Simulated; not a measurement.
# MoPd: the effect of functional

Crystal: MoPd.

```xyz
2
Lattice="2.7561 0.0000 0.0000 -1.3781 2.3869 0.0000 0.0000 0.0000 4.5047" Properties=species:S:1:pos:R:3 pbc="T T T"
Pd    0.0000    1.5913    0.0000
Mo    1.3781    0.7956    2.2523
```

The cell comes from a database or a generator and needn't be the stable form of this composition.

The cell isn't the ideal one: volume scaled by 0.96.

Alike in all runs:

* Program: an electronic-structure code
* Task: single point
* Potentials or basis: built-in PAW
* k mesh: 11 × 11 × 6
* Occupations: fermi-dirac, width 0.05 eV
* Spin: no spin polarisation

| functional | cutoff | pressure (GPa) |
| --- | --- | --- |
| LDA | 420 eV (not typed: the program's choice for these potentials) | -6.7 |
| PBEsol | 420 eV (not typed: the program's choice for these potentials) | ? |
| r2SCAN | 500 eV (not typed: the program's choice for these potentials) | 3.3 |

What does the run with functional PBEsol give?

Pressure -1.3 GPa.

Caveats: the PAW data sets come from PBE, with cores solved anew for the run's functional, which leaves a small shift of forces and pressure.

Wall-clock times with 2 atoms in the input: PBEsol single point, 2.6 s; LDA single point, 2.8 s; r2SCAN single point, 8.2 s. They ran on one thread of Intel Xeon at 2.3 GHz. The times give a sense of scale, and aren't a controlled comparison. The hosts were shared with other jobs. The program was a development build.
